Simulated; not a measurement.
# GaP: Cl on a P site

Aim: put Cl on a P site into a supercell of GaP (P6_3mc host), relax it, and see where its spin, its levels and any extra charge sit.

Method: DFT PBE, scalar-relativistic, plane waves, PAW.

### 1 The starting structure

Symmetry: P6_3mc, No. 186, hexagonal system. Conventional cell: a = 3.842 Å, b = 3.842 Å, c = 6.333 Å, α = 90.00°, β = 90.00°, γ = 120.00°. Ga (site symmetry 3m) has 4 P at 2.36 to 2.37 Å in its first shell of neighbours. P (site symmetry 3m) has 4 Ga at 2.36 to 2.37 Å in its first shell of neighbours.

As a file:

```cif
data_structure
_symmetry_space_group_name_H-M 'P 1'
_symmetry_Int_Tables_number 1
_cell_length_a 9.1860
_cell_length_b 9.1860
_cell_length_c 13.1505
_cell_angle_alpha 109.390
_cell_angle_beta 109.390
_cell_angle_gamma 92.833
_cell_volume 971.33
loop_
_atom_site_label
_atom_site_type_symbol
_atom_site_fract_x
_atom_site_fract_y
_atom_site_fract_z
_atom_site_occupancy
Ga1 Ga 0.25003 0.41669 0.16667 1
Ga2 Ga 0.75003 0.91669 0.16667 1
Ga3 Ga 0.58336 0.25003 0.33333 1
Ga4 Ga 0.08336 0.75003 0.33333 1
Ga5 Ga 0.91669 0.08336 0.50000 1
Ga6 Ga 0.41669 0.58336 0.50000 1
Ga7 Ga 0.25003 0.91669 0.66667 1
Ga8 Ga 0.75003 0.41669 0.66667 1
Ga9 Ga 0.58336 0.75003 0.83333 1
Ga10 Ga 0.08336 0.25003 0.83333 1
Ga11 Ga 0.91669 0.58336 0.00000 1
Ga12 Ga 0.41669 0.08336 0.00000 1
Ga13 Ga 0.16669 0.00003 0.16667 1
Ga14 Ga 0.66669 0.50003 0.16667 1
Ga15 Ga 0.50003 0.83336 0.33333 1
Ga16 Ga 0.00003 0.33336 0.33333 1
Ga17 Ga 0.83336 0.66669 0.50000 1
Ga18 Ga 0.33336 0.16669 0.50000 1
Ga19 Ga 0.16669 0.50003 0.66667 1
Ga20 Ga 0.66669 0.00003 0.66667 1
Ga21 Ga 0.50003 0.33336 0.83333 1
Ga22 Ga 0.00003 0.83336 0.83333 1
Ga23 Ga 0.83336 0.16669 0.00000 1
Ga24 Ga 0.33336 0.66669 0.00000 1
P1 P 0.43697 0.60364 0.16667 1
P2 P 0.93697 0.10364 0.16667 1
P3 P 0.77031 0.43697 0.33333 1
P4 P 0.27031 0.93697 0.33333 1
P5 P 0.10364 0.27031 0.50000 1
P6 P 0.60364 0.77031 0.50000 1
P7 P 0.43697 0.10364 0.66667 1
P8 P 0.93697 0.60364 0.66667 1
P9 P 0.77031 0.93697 0.83333 1
P10 P 0.27031 0.43697 0.83333 1
P11 P 0.10364 0.77031 0.00000 1
P12 P 0.60364 0.27031 0.00000 1
P13 P 0.35364 0.18697 0.16667 1
P14 P 0.85364 0.68697 0.16667 1
P15 P 0.68697 0.02031 0.33333 1
P16 P 0.18697 0.52031 0.33333 1
P17 P 0.02031 0.85364 0.50000 1
P18 P 0.52031 0.35364 0.50000 1
P19 P 0.35364 0.68697 0.66667 1
P20 P 0.85364 0.18697 0.66667 1
P21 P 0.68697 0.52031 0.83333 1
P22 P 0.18697 0.02031 0.83333 1
P23 P 0.02031 0.35364 0.00000 1
P24 P 0.52031 0.85364 0.00000 1
```

The runs take a perfect supercell of 48 atoms; the defect goes to fractional position (0.437, 0.604, 0.167).

### 2 The perfect supercell

Contents of input.yaml:

```yaml
crystal:
  lattice:
    - [-5.762578, 3.327026, 6.332933]
    - [5.762578, -3.327026, 6.332933]
    - [5.762578, 9.981078, -6.332932]
  atoms:
    - { symbol: Ga, position: [0.250027, 0.416694, 0.166667] }
    - { symbol: Ga, position: [0.750027, 0.916694, 0.166667] }
    - { symbol: Ga, position: [0.583361, 0.250028, 0.333333] }
    - { symbol: Ga, position: [0.083361, 0.750028, 0.333333] }
    - { symbol: Ga, position: [0.916694, 0.083361, 0.5] }
    - { symbol: Ga, position: [0.416694, 0.583361, 0.5] }
    - { symbol: Ga, position: [0.250027, 0.916694, 0.666667] }
    - { symbol: Ga, position: [0.750027, 0.416694, 0.666667] }
    - { symbol: Ga, position: [0.583361, 0.750028, 0.833333] }
    - { symbol: Ga, position: [0.083361, 0.250028, 0.833333] }
    - { symbol: Ga, position: [0.916694, 0.583361, 0.0] }
    - { symbol: Ga, position: [0.416694, 0.083361, 0.0] }
    - { symbol: Ga, position: [0.166694, 2.7e-05, 0.166667] }
    - { symbol: Ga, position: [0.666694, 0.500027, 0.166667] }
    - { symbol: Ga, position: [0.500028, 0.833361, 0.333333] }
    - { symbol: Ga, position: [2.8e-05, 0.333361, 0.333333] }
    - { symbol: Ga, position: [0.833361, 0.666694, 0.5] }
    - { symbol: Ga, position: [0.333361, 0.166694, 0.5] }
    - { symbol: Ga, position: [0.166694, 0.500027, 0.666667] }
    - { symbol: Ga, position: [0.666694, 2.7e-05, 0.666667] }
    - { symbol: Ga, position: [0.500028, 0.333361, 0.833333] }
    - { symbol: Ga, position: [2.8e-05, 0.833361, 0.833333] }
    - { symbol: Ga, position: [0.833361, 0.166694, 0.0] }
    - { symbol: Ga, position: [0.333361, 0.666694, 0.0] }
    - { symbol: P, position: [0.436972, 0.603639, 0.166667] }
    - { symbol: P, position: [0.936972, 0.103639, 0.166667] }
    - { symbol: P, position: [0.770306, 0.436973, 0.333333] }
    - { symbol: P, position: [0.270306, 0.936973, 0.333333] }
    - { symbol: P, position: [0.103639, 0.270306, 0.5] }
    - { symbol: P, position: [0.603639, 0.770306, 0.5] }
    - { symbol: P, position: [0.436972, 0.103639, 0.666667] }
    - { symbol: P, position: [0.936972, 0.603639, 0.666667] }
    - { symbol: P, position: [0.770306, 0.936973, 0.833333] }
    - { symbol: P, position: [0.270306, 0.436973, 0.833333] }
    - { symbol: P, position: [0.103639, 0.770306, 0.0] }
    - { symbol: P, position: [0.603639, 0.270306, 0.0] }
    - { symbol: P, position: [0.353639, 0.186972, 0.166667] }
    - { symbol: P, position: [0.853639, 0.686972, 0.166667] }
    - { symbol: P, position: [0.686973, 0.020306, 0.333333] }
    - { symbol: P, position: [0.186973, 0.520306, 0.333333] }
    - { symbol: P, position: [0.020306, 0.853639, 0.5] }
    - { symbol: P, position: [0.520306, 0.353639, 0.5] }
    - { symbol: P, position: [0.353639, 0.686972, 0.666667] }
    - { symbol: P, position: [0.853639, 0.186972, 0.666667] }
    - { symbol: P, position: [0.686973, 0.520306, 0.833333] }
    - { symbol: P, position: [0.186973, 0.020306, 0.833333] }
    - { symbol: P, position: [0.020306, 0.353639, 0.0] }
    - { symbol: P, position: [0.520306, 0.853639, 0.0] }
basis:
  ecutwfc: 420
  fft_grid_basis: typed
kpoints:
  mp_grid: { grid: [2, 2, 2] }
hamiltonian:
  xc: pbe
  pseudopotentials: { kind: paw }
scf:
  occupations: { method: gaussian, width: 0.05 }
output:
  forces: true
  stress: false
  eigenvalues: true
  bader: false
  write_density: true
  volumetric_format: npy
```

Launch:

```bash
> dft run input.yaml --threads 8 --pin off --max-ram 16384MiB --backend cpu --events-out ev --progress --plain --runs-dir out
```

The log of the run (excerpt; [...] marks lines left out):

```text
Warning: the atoms were moved onto the symmetric positions of the space group found under crystal.symmetry.tolerance 1.0e-5 (fractional; no operation is sought that the atoms, as they stand in a round, miss by more than twice it, and no atom is moved by as much as it), and the run uses [...]
Warning: RAYON_NUM_THREADS=8 ignored (pool sized by the plan → 8); use --threads N
[...]
Pseudopotentials: kind: paw
Pseudopotential: Ga, paw, valence charge 13, recommended cutoff 420 eV (normal), Ga.paw
Pseudopotential: P, paw, valence charge 5, recommended cutoff 420 eV (normal), P.paw
Functional definition: PBE
[...]
Crystal: 48 atoms, lattice volume = 971.332 Å³
Basis set: ecut = 420 eV, 18977 PW (Γ), exchange–correlation on 128×128×180 points (8 copies of the dense FFT grid, shifted against one another)
[...]
SCF iter   1: F=—  HF=-108948.777313 eV  |F-HF|=—  |Δ(HF+E_count)|=         —  Δρ=1.43e-3  dr2=2.90e-2  ethr=1.77e-3  ⟨swp⟩=7.2  Hψ=5367  notcnv=0  defer=36
[...]
SCF iter   7: F=-108948.724970 eV  HF=-108948.724970 eV  |F-HF|=4.39e-8  |Δ(HF+E_count)|=   4.99e-7  Δρ=1.34e-6  dr2=1.76e-8  ethr=2.31e-11  ⟨swp⟩=12.4  Hψ=6064  notcnv=0
[...]
SCF converged after 7 iterations
Free energy (F): -108948.724970 eV
[...]
E sigma→0 (E₀):  -108948.724970 eV
Fermi energy:    7.871285 eV
[...]
--- Forces (eV/Å), atoms counted from 1 ---
  atom   1  Ga    -0.00386678     0.00223249     0.00399466
  atom   2  Ga    -0.00386678     0.00223249     0.00399466
  atom   3  Ga    -0.00386678     0.00223249     0.00399466
  atom   4  Ga    -0.00386678     0.00223249     0.00399466
  atom   5  Ga    -0.00386678     0.00223249     0.00399466
  atom   6  Ga    -0.00386678     0.00223249     0.00399466
  atom   7  Ga    -0.00386678     0.00223249     0.00399466
  atom   8  Ga    -0.00386678     0.00223249     0.00399466
[...]
--- Band table (eV; the first three rows and the last of 5) ---
[...]
```

Run time: 6 s. Hardware: 8 threads of Intel Xeon 6975P-C (Granite Rapids), shared host; peak memory 5.8 GiB.

### 3 Relaxing the defect cell


Changes to input.yaml since step 2:

```diff
@@ -6,3 +6,3 @@
   atoms:
-    - { symbol: Ga, position: [0.250027, 0.416694, 0.166667] }
+    - { symbol: Ga, position: [0.2435947556, 0.4199242146, 0.1662822123], spin: 0.5 }
     - { symbol: Ga, position: [0.750027, 0.916694, 0.166667] }
@@ -19,4 +19,4 @@
     - { symbol: Ga, position: [0.166694, 2.7e-05, 0.166667] }
-    - { symbol: Ga, position: [0.666694, 0.500027, 0.166667] }
-    - { symbol: Ga, position: [0.500028, 0.833361, 0.333333] }
+    - { symbol: Ga, position: [0.6685546673, 0.4953460915, 0.1631640391], spin: 0.5 }
+    - { symbol: Ga, position: [0.5012720126, 0.8382305189, 0.3356996422], spin: 0.5 }
     - { symbol: Ga, position: [2.8e-05, 0.333361, 0.333333] }
@@ -29,4 +29,4 @@
     - { symbol: Ga, position: [0.833361, 0.166694, 0.0] }
-    - { symbol: Ga, position: [0.333361, 0.666694, 0.0] }
-    - { symbol: P, position: [0.436972, 0.603639, 0.166667] }
+    - { symbol: Ga, position: [0.3315809385, 0.6616886017, -0.0029765285], spin: 0.5 }
+    - { symbol: Cl, position: [0.4346854878, 0.5998799113, 0.1602979147], spin: 0.5 }
     - { symbol: P, position: [0.936972, 0.103639, 0.166667] }
@@ -54,2 +54,4 @@
     - { symbol: P, position: [0.520306, 0.853639, 0.0] }
+magnetization:
+  spin_polarized: true
 basis:
@@ -67,5 +69,10 @@
   stress: false
-  eigenvalues: true
+  eigenvalues: false
   bader: false
-  write_density: true
+  write_density: false
   volumetric_format: npy
+  populations: true
+relax:
+  adjacent_minimum: "off"
+  max_steps: 30
+  f_tol: 0.05
```

Launch:

```bash
> dft run input.yaml --threads 8 --pin off --max-ram 16384MiB --backend cpu --events-out ev --progress --plain --runs-dir out
```

The log of the run:

```text
settings of this run that can trade accuracy for cost: output.eigenvalues: false. Do not mix this run's numbers with those of runs without the same settings; the input reference describes each key
Warning: RAYON_NUM_THREADS=8 ignored (pool sized by the plan → 8); use --threads N
Engine: dft, x86_64-unknown-linux-gnu
[... 2 set-up lines as earlier in the session ...]
Pseudopotential: Cl, paw, valence charge 7, recommended cutoff 420 eV (normal), Cl.paw
[... 2 set-up lines as earlier in the session ...]
  parameter kappa = 0.804
  parameter beta = 0.06672455060314922
  exchange = pbe_x(kappa = kappa, mu = beta*pi^2/3)
  correlation = pbe_c(beta = beta)
Crystal: 48 atoms, lattice volume = 971.332 Å³
Basis set: ecut = 420 eV, 18977 PW (Γ), exchange–correlation on 128×128×180 points (8 copies of the dense FFT grid, shifted against one another)
Bands: 267, of which v1, the nominal top of the filled ones, is band 217 counted from 1 (216 counted from 0)
Symmetry: 1 space group operations
Space group: P1 (ITA 1), of the structure as read, at distance tolerance 9.9e-5 Å
Magnetic group: BNS 1.1 (UNI 1), of the structure as read, at distance tolerance 9.9e-5 Å
k-points: 8
Non-local potential: Ga, projectors of the file, l = 0: 2, l = 1: 2, l = 2: 3, l = 3: 1
Non-local potential: Cl, projectors of the file, l = 0: 2, l = 1: 2, l = 2: 2
Non-local potential: P, projectors of the file, l = 0: 2, l = 1: 2, l = 2: 2
PAW form: soft (Blöchl's): semilocal exchange-correlation on the pseudo side does not see the compensation charge
PAW one-centre angular grid: Ga, 590 points (default); XC on 64 Gauss nodes
PAW one-centre angular grid: Cl, 110 points (default); XC on 64 Gauss nodes
PAW one-centre angular grid: P, 110 points (default); XC on 64 Gauss nodes
Initial density: superposition of atomic densities (chi_scale 0.1, normalization cell, long waves kept (reshape's long-wave potential 0.47 eV rms))
Starting moments: Σ|m| = 2.5 μB on 5 of 48 sites
Initial wavefunctions: pseudopotential atomic-orbital guess
Functional: x = pbe(κ = 0.804, μ = 0.2195149727645171), c = pbe(β = 0.06672455060314922)
SCF iter   1: F=—  HF=-109285.112907 eV  |F-HF|=—  |Δ(HF+E_count)|=         —  Δρ=3.08e-2 (↑3.08e-2 ↓2.99e-2)  dr2=7.01e1  dr2_m=2.05e0  M=0.076 μB ∫|m|=0.231 μB  β_m=0.30  ethr=3.10e-3  ⟨swp⟩=8.0  Hψ=17541  notcnv=0  defer=31
preconditioner: auto → Kerker (q_TF=auto, 2.385 Å⁻¹)  [metal: Δε(μ)=0.014 eV  Ē_g=13.537 eV  σ=0.050 eV  W_gap=0.15  n_scr=208 (ndim 8)  ℏωp=24.8 eV  f_vac=0.000  D(μ)=13.14/eV (n_scr^D=68)]
spin=Collinear: Kerker preconditioning applied to the charge; magnetization (m = ρ↑ − ρ↓) channel mixes plain (no charge-response kernel on spin).
SCF iter   2: F=—  HF=-109278.699933 eV  |F-HF|=—  |Δ(HF+E_count)|=    6.41e0  Δρ=2.22e-2 (↑2.22e-2 ↓2.21e-2)  dr2=4.30e1  dr2_m=1.03e0  M=0.059 μB ∫|m|=0.169 μB  β_m=0.30  ethr=3.10e-3  ⟨swp⟩=2.1  Hψ=6988  notcnv=0  defer=630
SCF iter   3: F=—  HF=-109271.103244 eV  |F-HF|=—  |Δ(HF+E_count)|=    7.60e0  Δρ=1.01e-2 (↑1.01e-2 ↓1.01e-2)  dr2=7.84e0  dr2_m=5.15e-1  M=0.054 μB ∫|m|=0.119 μB  β_m=0.30  ethr=3.10e-3  ⟨swp⟩=4.9  Hψ=11355  notcnv=0  defer=673
SCF iter   4: F=—  HF=-109270.010919 eV  |F-HF|=—  |Δ(HF+E_count)|=    1.09e0  Δρ=8.42e-3 (↑8.42e-3 ↓6.85e-3)  dr2=2.28e0  dr2_m=2.56e-1  M=0.153 μB ∫|m|=0.170 μB  β_m=0.30  ethr=1.81e-3  ⟨swp⟩=5.0  Hψ=5362  notcnv=0  defer=679
SCF iter   5: F=—  HF=-109269.691657 eV  |F-HF|=—  |Δ(HF+E_count)|=   3.19e-1  Δρ=5.15e-3 (↑5.15e-3 ↓3.78e-3)  dr2=5.42e-1  dr2_m=1.28e-1  M=0.135 μB ∫|m|=0.148 μB  β_m=0.30  ethr=5.25e-4  ⟨swp⟩=4.8  Hψ=8069  notcnv=0  defer=672
SCF iter   6: F=—  HF=-109269.649267 eV  |F-HF|=—  |Δ(HF+E_count)|=   4.24e-2  Δρ=3.32e-3 (↑3.11e-3 ↓3.32e-3)  dr2=1.99e-1  dr2_m=6.38e-2  M=0.089 μB ∫|m|=0.104 μB  β_m=0.30  ethr=1.25e-4  ⟨swp⟩=4.2  Hψ=7797  notcnv=0  defer=679
[... 114 lines left out ...]
    - { symbol: Ga, position: [0.16608971563126407, 0.49975918812008174, 0.6654510412791221] }
    - { symbol: Ga, position: [0.6670737754486079, 0.0008406426027032544, 0.6674188865983777] }
    - { symbol: Ga, position: [0.5008804920337193, 0.3339101275219985, 0.8319607510454445] }
    - { symbol: Ga, position: [-0.00048512711158072634, 0.8334268838713412, 0.8320665859317365] }
    - { symbol: Ga, position: [0.8313003040096472, 0.16394640259863857, -0.0015882395424786089] }
    - { symbol: Ga, position: [0.32103660829088543, 0.6727447764206003, -0.019300720021393117] }
    - { symbol: Cl, position: [0.43210315901311824, 0.6030735428961753, 0.16614171741576828] }
    - { symbol: P, position: [0.9372868671076626, 0.10453396130900594, 0.16647599128510837] }
    - { symbol: P, position: [0.7715585161974992, 0.4375693072551684, 0.3355668881669113] }
    - { symbol: P, position: [0.268054400866379, 0.9387902820677445, 0.3339597337570913] }
    - { symbol: P, position: [0.10422216441071759, 0.2698523400658877, 0.5003577854349246] }
    - { symbol: P, position: [0.6049724531614297, 0.7693976240097059, 0.5022355980238125] }
    - { symbol: P, position: [0.4376264785924124, 0.10370752748296581, 0.6665181654579413] }
    - { symbol: P, position: [0.9374606941963401, 0.6036178049329571, 0.6662470617414219] }
    - { symbol: P, position: [0.7702210795383617, 0.9358784118054497, 0.8324281742097195] }
    - { symbol: P, position: [0.2692154677893469, 0.4335041478766305, 0.8306552514469425] }
    - { symbol: P, position: [0.10062717560740836, 0.7713943107509271, -0.0008226760521307663] }
    - { symbol: P, position: [0.6024542320901289, 0.26832489849509245, -0.002661174541557121] }
    - { symbol: P, position: [0.3554024912142934, 0.1848430071578087, 0.16645726095689423] }
    - { symbol: P, position: [0.8569874211187749, 0.6872939895859868, 0.16646884582171506] }
    - { symbol: P, position: [0.6887898045913766, 0.023231196937435444, 0.33497034931846287] }
    - { symbol: P, position: [0.18549738400419918, 0.5211969599967075, 0.33562344294556856] }
    - { symbol: P, position: [0.021738454861882528, 0.8549507562738571, 0.5008252341215035] }
    - { symbol: P, position: [0.5208388929378323, 0.3537863380629581, 0.5002760869801274] }
    - { symbol: P, position: [0.35313071664269113, 0.6868389019828742, 0.6665390918290517] }
    - { symbol: P, position: [0.8530201511765432, 0.1868276881662842, 0.6663763941500694] }
    - { symbol: P, position: [0.6872105869804079, 0.5204658445641861, 0.8320436597039532] }
    - { symbol: P, position: [0.1871191917590838, 0.019940135163019512, 0.832692287988536] }
    - { symbol: P, position: [0.016151958756478818, 0.3518745615099337, -0.002841453123265933] }
    - { symbol: P, position: [0.5203697447562948, 0.8547302393762162, -0.0019456934820085425] }
--- Löwdin populations: 48 sites ---
  site symbol       q [e]    m [muB]
     0     Ga     12.8986     0.0000
     1     Ga     12.9681     0.0000
     2     Ga     12.9439     0.0000
     3     Ga     12.9434     0.0000
     4     Ga     12.9456     0.0000
     5     Ga     12.9444     0.0000
     6     Ga     12.9486     0.0000
     7     Ga     12.9486     0.0000
     8     Ga     12.9455     0.0000
     9     Ga     12.9444     0.0000
    10     Ga     12.9434     0.0000
    11     Ga     12.9440     0.0000
    12     Ga     12.9551     0.0000
    13     Ga     12.9339     0.0000
    14     Ga     12.9172     0.0000
    15     Ga     12.9543     0.0000
    16     Ga     12.9527     0.0000
    17     Ga     12.9550     0.0000
    18     Ga     12.9531     0.0000
    19     Ga     12.9532     0.0000
    20     Ga     12.9527     0.0000
    21     Ga     12.9547     0.0000
    22     Ga     12.9543     0.0000
    23     Ga     12.9166     0.0000
    24     Cl      7.0658     0.0000
    25      P      5.0104     0.0000
    26      P      4.9843    -0.0000
    27      P      4.9862    -0.0000
    28      P      5.0070     0.0000
    29      P      4.9873    -0.0000
    30      P      5.0051     0.0000
    31      P      5.0052     0.0000
    32      P      5.0071     0.0000
    33      P      4.9873    -0.0000
    34      P      4.9863    -0.0000
    35      P      4.9842    -0.0000
    36      P      4.9929     0.0000
    37      P      4.9878     0.0000
    38      P      4.9892     0.0000
    39      P      4.9896     0.0000
    40      P      5.0035    -0.0000
    41      P      5.0011     0.0000
    42      P      4.9995     0.0000
    43      P      4.9994     0.0000
    44      P      5.0035    -0.0000
    45      P      5.0011     0.0000
    46      P      4.9896     0.0000
    47      P      4.9892     0.0000
  spilling = 0.003147 (of n_electrons = 434.000000)
settings of this run that can trade accuracy for cost: output.eigenvalues: false. Do not mix this run's numbers with those of runs without the same settings; the input reference describes each key
```

Wall time 1.7 min (8 threads of Intel Xeon 6975P-C (Granite Rapids), shared host); peak memory 10 GiB.

| step | energy from step 1 (eV) | largest force component (eV/Å) |
| --- | --- | --- |
| 1 | 0.000 | 1.789 |
| 2 | -0.557 | 0.764 |
| 3 | -0.712 | 0.067 |
| 4 | -0.716 | 0.036 |

(Continued in part 2 of 4.)
